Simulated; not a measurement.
# The platinum atom (triplet): density functionals in def2-TZVPP

Aim: run the platinum atom (triplet) with a set of functionals in one basis and compare levels, spin and time.

Program: an electronic-structure code, Gaussian basis. Level of theory: def2-TZVPP, all electrons in the functionals, frozen cores in the correlation of double hybrids and RPA. These are calculated values, not measurements.

Plan: SPW92, PBE, BLYP, revPBE, r2SCAN, B97M-V, PBE0, B3LYP, r2SCANh, r2SCAN0, BHLYP, CAM-B3LYP, wB97X-V, wB97M-V, HSE06, B2PLYP, PBE-QIDH, RPA-PBE.

2 further runs of the same task are left out: 2 that didn't finish.

**1. The atom**

A free atom, in its lowest state of this spin that the program finds. No spin-orbit coupling is included. Elements past krypton take def2 core potentials.

1 atom, charge 0, spin multiplicity 3.

No dispersion term is added; B97M-V, wB97X-V, wB97M-V hold VV10 nonlocal correlation. B3LYP takes the VWN-RPA correlation. HSE06 is the plane-wave form.

**2. SPW92 (unrestricted)**

Input file in.yaml:

```yaml
crystal:
  periodic: [false, false, false]
  atoms:
    - {symbol: Pt, position_ang: [0.000000, 0.000000, 0.000000]}
basis:
  gaussian: {orbitals: def2-TZVPP}
magnetization: {spin_polarized: true, initial_magnetization: 2}
hamiltonian: {xc: {name: SPW92}}
```

Started as:

```bash
$ dft run in.yaml --threads 1 --pin off --events-out ev --progress --plain --max-ram 2393MiB
```

The program printed:

```text
Functional definition: SPW92
  name "SPW92"
  cite "Dirac, Proc. Camb. Phil. Soc. 26, 376 (1930) doi:10.1017/S0305004100016108"
  cite "Slater, Phys. Rev. 81, 385 (1951) doi:10.1103/PhysRev.81.385"
  cite "Perdew & Wang, Phys. Rev. B 45, 13244 (1992) doi:10.1103/PhysRevB.45.13244"
  exchange = slater_x
  correlation = pw_c
372 factors; their error is unknown
mean field evaluation 1: about -3239.0794 eV, gradient 1.5e1 eV
mean field evaluation 2: about -3233.0269 eV, gradient 4.0e1 eV
mean field evaluation 4: about -3239.7630 eV, gradient 8.4e0 eV
mean field evaluation 8: about -3239.8143 eV, gradient 6.6e0 eV
mean field evaluation 16: about -3239.9389 eV, gradient 2.3e-2 eV
mean field evaluation 32: about -3239.9183 eV, gradient 3.3e0 eV
mean field evaluation 64: about -3239.9380 eV, gradient 1.0e-1 eV
mean field evaluation 96: about -3239.9089 eV, gradient 2.5e-1 eV
mean field evaluation 128: about -3239.9263 eV, gradient 3.9e-4 eV
mean field -3239.93808863 eV, -119.0655286484 hartree, gradient 2.4e-6 eV, S^2 2.000321; 10 other end points of the search recorded, 0 dependent functions left out
reference -3239.93811405 eV, -119.0655295825 hartree; 10, 8 occupied and 46, 48 virtual orbitals, 372 factors
Total energy: -3239.93811405 eV, -119.0655295825 hartree
```

Wall time 2 s (1 thread of Intel Xeon 6975P-C, shared host).

From the report: ⟨S²⟩ of the determinant 2.000 (pure triplet: 2.00).

**3. PBE (unrestricted)**

Edit in.yaml of step 2 so:

```diff
@@ -7,2 +7,3 @@
 magnetization: {spin_polarized: true, initial_magnetization: 2}
-hamiltonian: {xc: {name: SPW92}}
+hamiltonian: {xc: {name: PBE}}
+output: {orbitals: {seedname: orbitals}}
```

Launched as before.

The program printed (excerpt; [...] marks lines left out):

```text
Functional definition: PBE
  name "PBE"
  cite "Perdew, Burke & Ernzerhof, Phys. Rev. Lett. 77, 3865 (1996) doi:10.1103/PhysRevLett.77.3865"
  parent pbe
[...]
372 factors; their error is unknown
[...]
mean field -3246.39435197 eV, -119.3027919499 hartree, gradient 6.2e-6 eV, S^2 2.000632; 11 other end points of the search recorded, 0 dependent functions left out
reference -3246.39438540 eV, -119.3027931782 hartree; 10, 8 occupied and 46, 48 virtual orbitals, 372 factors
Total energy: -3246.39438540 eV, -119.3027931782 hartree
```

Run time: 7 s. Hardware: 1 thread of Intel Xeon 6975P-C, shared host.

From the report: ⟨S²⟩ of the determinant 2.001 (pure triplet: 2.00).

**4. BLYP (unrestricted)**

Edit in.yaml of step 3 so:

```diff
@@ -7,3 +7,2 @@
 magnetization: {spin_polarized: true, initial_magnetization: 2}
-hamiltonian: {xc: {name: PBE}}
-output: {orbitals: {seedname: orbitals}}
+hamiltonian: {xc: {name: BLYP}}
```

Launched as before.

The program printed (excerpt; [...] marks lines left out):

```text
Functional definition: BLYP
  name "BLYP"
  cite "Becke, Phys. Rev. A 38, 3098 (1988) doi:10.1103/PhysRevA.38.3098"
  cite "Lee, Yang & Parr, Phys. Rev. B 37, 785 (1988) doi:10.1103/PhysRevB.37.785"
[...]
372 factors; their error is unknown
[...]
mean field -3245.09545548 eV, -119.2550583842 hartree, gradient 4.7e-6 eV, S^2 2.000516; 10 other end points of the search recorded, 0 dependent functions left out
reference -3245.09566342 eV, -119.2550660258 hartree; 10, 8 occupied and 46, 48 virtual orbitals, 372 factors
Total energy: -3245.09566342 eV, -119.2550660258 hartree
```

Run time: 4.8 s. Hardware: 1 thread of Intel Xeon 6975P-C, shared host.

From the report: ⟨S²⟩ of the determinant 2.001 (pure triplet: 2.00).

**5. revPBE (unrestricted)**

Edit in.yaml of step 4 so:

```diff
@@ -7,2 +7,2 @@
 magnetization: {spin_polarized: true, initial_magnetization: 2}
-hamiltonian: {xc: {name: BLYP}}
+hamiltonian: {xc: {name: revPBE}}
```

Same command.

The program printed (excerpt; [...] marks lines left out):

```text
Functional definition: revPBE
  name "revPBE"
  cite "Zhang & Yang, Phys. Rev. Lett. 80, 890 (1998) doi:10.1103/PhysRevLett.80.890"
  cite "Perdew, Burke & Ernzerhof, Phys. Rev. Lett. 77, 3865 (1996) doi:10.1103/PhysRevLett.77.3865"
[...]
372 factors; their error is unknown
[...]
mean field -3247.74091285 eV, -119.3522771495 hartree, gradient 8.0e-6 eV, S^2 2.000813; 9 other end points of the search recorded, 0 dependent functions left out
reference -3247.74095441 eV, -119.3522786768 hartree; 10, 8 occupied and 46, 48 virtual orbitals, 372 factors
Total energy: -3247.74095441 eV, -119.3522786768 hartree
```

It took 6 s on 1 thread of Intel Xeon 6975P-C, shared host.

From the report: ⟨S²⟩ of the determinant 2.001 (pure triplet: 2.00).

**6. r2SCAN (unrestricted)**

Edit in.yaml of step 5 so:

```diff
@@ -7,2 +7,2 @@
 magnetization: {spin_polarized: true, initial_magnetization: 2}
-hamiltonian: {xc: {name: revPBE}}
+hamiltonian: {xc: {name: r2SCAN}}
```

The command is unchanged.

The program printed (excerpt; [...] marks lines left out):

```text
Functional definition: r2SCAN
  name "r2SCAN"
  cite "Furness, Kaplan, Ning, Perdew & Sun, J. Phys. Chem. Lett. 11, 8208 (2020) doi:10.1021/acs.jpclett.0c02405"
  cite "Furness, Kaplan, Ning, Perdew & Sun, J. Phys. Chem. Lett. 11, 9248 (2020) doi:10.1021/acs.jpclett.0c03077"
  parent r2scan
[...]
372 factors; their error is unknown
[...]
mean field -3246.51786739 eV, -119.3073310578 hartree, gradient 3.5e-6 eV, S^2 2.001863; 18 other end points of the search recorded, 0 dependent functions left out
reference -3246.51788092 eV, -119.3073315550 hartree; 10, 8 occupied and 46, 48 virtual orbitals, 372 factors
Total energy: -3246.51788092 eV, -119.3073315550 hartree
```

It took 31 s on 1 thread of Intel Xeon 6975P-C, shared host.

From the report: ⟨S²⟩ of the determinant 2.002 (pure triplet: 2.00).

**7. B97M-V (unrestricted)**

Edit in.yaml of step 6 so:

```diff
@@ -7,2 +7,2 @@
 magnetization: {spin_polarized: true, initial_magnetization: 2}
-hamiltonian: {xc: {name: r2SCAN}}
+hamiltonian: {xc: {name: B97M-V}}
```

Launched as before.

The program printed (excerpt; [...] marks lines left out):

```text
Functional definition: B97M-V
  name "B97M-V"
  cite "Mardirossian & Head-Gordon, J. Chem. Phys. 142, 074111 (2015) doi:10.1063/1.4907719"
  cite "Becke, J. Chem. Phys. 107, 8554 (1997) doi:10.1063/1.475007"
  cite "Vydrov & Van Voorhis, J. Chem. Phys. 133, 244103 (2010) doi:10.1063/1.3521275"
  # Of w^i u^j: cxij and so on, Table III.
[...]
  gx(w, u) = cx00 + cx01*u + cx02*u^2 + (cx10 + cx11*u)*w
  gss(w, u) = css00 + css02*u^2 + css10*w + (css32*w^3 + css42*w^4)*u^2
  gos(w, u) = cos00 + cos01*u + cos03*u^3 + cos10*w + cos32*w^3*u^2
[...]
      + integral(e_c_pw_mod_opposite_spin*gos(b97_w_opposite, b97_u_opposite)) + vv10(b, c)
372 factors; their error is unknown
[...]
mean field -3244.81871237 eV, -119.2448882626 hartree, gradient 6.6e-6 eV, S^2 2.001116; 11 other end points of the search recorded, 0 dependent functions left out
reference -3244.81875729 eV, -119.2448899133 hartree; 10, 8 occupied and 46, 48 virtual orbitals, 372 factors
Total energy: -3244.81875729 eV, -119.2448899133 hartree
```

Run time: 23 s. Hardware: 1 thread of Intel Xeon 6975P-C, shared host.

From the report: ⟨S²⟩ of the determinant 2.001 (pure triplet: 2.00).

**8. PBE0 (unrestricted)**

Edit in.yaml of step 7 so:

```diff
@@ -7,2 +7,3 @@
 magnetization: {spin_polarized: true, initial_magnetization: 2}
-hamiltonian: {xc: {name: B97M-V}}
+hamiltonian: {xc: {name: PBE0}}
+output: {orbitals: {seedname: orbitals}}
```

Same command.

The program printed (excerpt; [...] marks lines left out):

```text
Functional definition: PBE0
  name "PBE0"
  cite "Adamo & Barone, J. Chem. Phys. 110, 6158 (1999) doi:10.1063/1.478522"
  cite "Perdew, Burke & Ernzerhof, Phys. Rev. Lett. 77, 3865 (1996) doi:10.1103/PhysRevLett.77.3865"
  parent pbe
[...]
403 factors; their error is unknown
[...]
mean field -3245.12857066 eV, -119.2562753448 hartree, gradient 1.8e-6 eV, S^2 2.000859; 14 other end points of the search recorded, 0 dependent functions left out
reference -3245.12859573 eV, -119.2562762660 hartree; 10, 8 occupied and 46, 48 virtual orbitals, 403 factors
Total energy: -3245.12859573 eV, -119.2562762660 hartree
```

It took 5.5 s on 1 thread of Intel Xeon 6975P-C, shared host.

From the report: ⟨S²⟩ of the determinant 2.001 (pure triplet: 2.00).

**9. B3LYP (unrestricted)**

Edit in.yaml of step 8 so:

```diff
@@ -7,3 +7,2 @@
 magnetization: {spin_polarized: true, initial_magnetization: 2}
-hamiltonian: {xc: {name: PBE0}}
-output: {orbitals: {seedname: orbitals}}
+hamiltonian: {xc: {name: B3LYP}}
```

The command is unchanged.

The program printed (excerpt; [...] marks lines left out):

```text
Functional definition: B3LYP
  name "B3LYP"
  cite "Stephens, Devlin, Chabalowski & Frisch, J. Phys. Chem. 98, 11623 (1994) doi:10.1021/j100096a001"
  cite "Becke, Phys. Rev. A 38, 3098 (1988) doi:10.1103/PhysRevA.38.3098"
  cite "Lee, Yang & Parr, Phys. Rev. B 37, 785 (1988) doi:10.1103/PhysRevB.37.785"
  cite "Vosko, Wilk & Nusair, Can. J. Phys. 58, 1200 (1980) doi:10.1139/p80-159"
[...]
403 factors; their error is unknown
[...]
mean field -3246.62684469 eV, -119.3113358995 hartree, gradient 5.4e-6 eV, S^2 2.000641; 4 other end points of the search recorded, 0 dependent functions left out
reference -3246.62700139 eV, -119.3113416581 hartree; 10, 8 occupied and 46, 48 virtual orbitals, 403 factors
Total energy: -3246.62700139 eV, -119.3113416581 hartree
```

Run time: 1.8 s. Hardware: 1 thread of Intel Xeon 6975P-C, shared host.

From the report: ⟨S²⟩ of the determinant 2.001 (pure triplet: 2.00).

**10. r2SCANh (unrestricted)**

Edit in.yaml of step 9 so:

```diff
@@ -7,2 +7,2 @@
 magnetization: {spin_polarized: true, initial_magnetization: 2}
-hamiltonian: {xc: {name: B3LYP}}
+hamiltonian: {xc: {name: r2SCANh}}
```

Launched as before.

The program printed (excerpt; [...] marks lines left out):

```text
Functional definition: r2SCANh
  name "r2SCANh"
  cite "Bursch, Neugebauer, Ehlert & Grimme, J. Chem. Phys. 156, 134105 (2022) doi:10.1063/5.0086040"
  cite "Furness, Kaplan, Ning, Perdew & Sun, J. Phys. Chem. Lett. 11, 8208 (2020) doi:10.1021/acs.jpclett.0c02405"
  cite "Furness, Kaplan, Ning, Perdew & Sun, J. Phys. Chem. Lett. 11, 9248 (2020) doi:10.1021/acs.jpclett.0c03077"
  parent r2scan
[...]
372 factors; their error is unknown
[...]
mean field -3245.90413776 eV, -119.2847769100 hartree, gradient 3.6e-6 eV, S^2 2.001697; 11 other end points of the search recorded, 0 dependent functions left out
reference -3245.90415013 eV, -119.2847773645 hartree; 10, 8 occupied and 46, 48 virtual orbitals, 372 factors
Total energy: -3245.90415013 eV, -119.2847773645 hartree
```

Run time: 17 s. Hardware: 1 thread of Intel Xeon 6975P-C, shared host.

From the report: ⟨S²⟩ of the determinant 2.002 (pure triplet: 2.00).

**11. r2SCAN0 (unrestricted)**

Edit in.yaml of step 10 so:

```diff
@@ -7,2 +7,2 @@
 magnetization: {spin_polarized: true, initial_magnetization: 2}
-hamiltonian: {xc: {name: r2SCANh}}
+hamiltonian: {xc: {name: r2SCAN0}}
```

The command is unchanged.

The program printed (excerpt; [...] marks lines left out):

```text
Functional definition: r2SCAN0
  name "r2SCAN0"
  cite "Bursch, Neugebauer, Ehlert & Grimme, J. Chem. Phys. 156, 134105 (2022) doi:10.1063/5.0086040"
  cite "Furness, Kaplan, Ning, Perdew & Sun, J. Phys. Chem. Lett. 11, 8208 (2020) doi:10.1021/acs.jpclett.0c02405"
  cite "Furness, Kaplan, Ning, Perdew & Sun, J. Phys. Chem. Lett. 11, 9248 (2020) doi:10.1021/acs.jpclett.0c03077"
  parent r2scan
[...]
403 factors; their error is unknown
[...]
mean field -3244.99382535 eV, -119.2513235458 hartree, gradient 3.9e-6 eV, S^2 2.001648; 6 other end points of the search recorded, 0 dependent functions left out
reference -3244.99383581 eV, -119.2513239303 hartree; 10, 8 occupied and 46, 48 virtual orbitals, 403 factors
Total energy: -3244.99383581 eV, -119.2513239303 hartree
```

Run time: 7 s. Hardware: 1 thread of Intel Xeon 6975P-C, shared host.

From the report: ⟨S²⟩ of the determinant 2.002 (pure triplet: 2.00).

(Continued in part 2 of 2.)
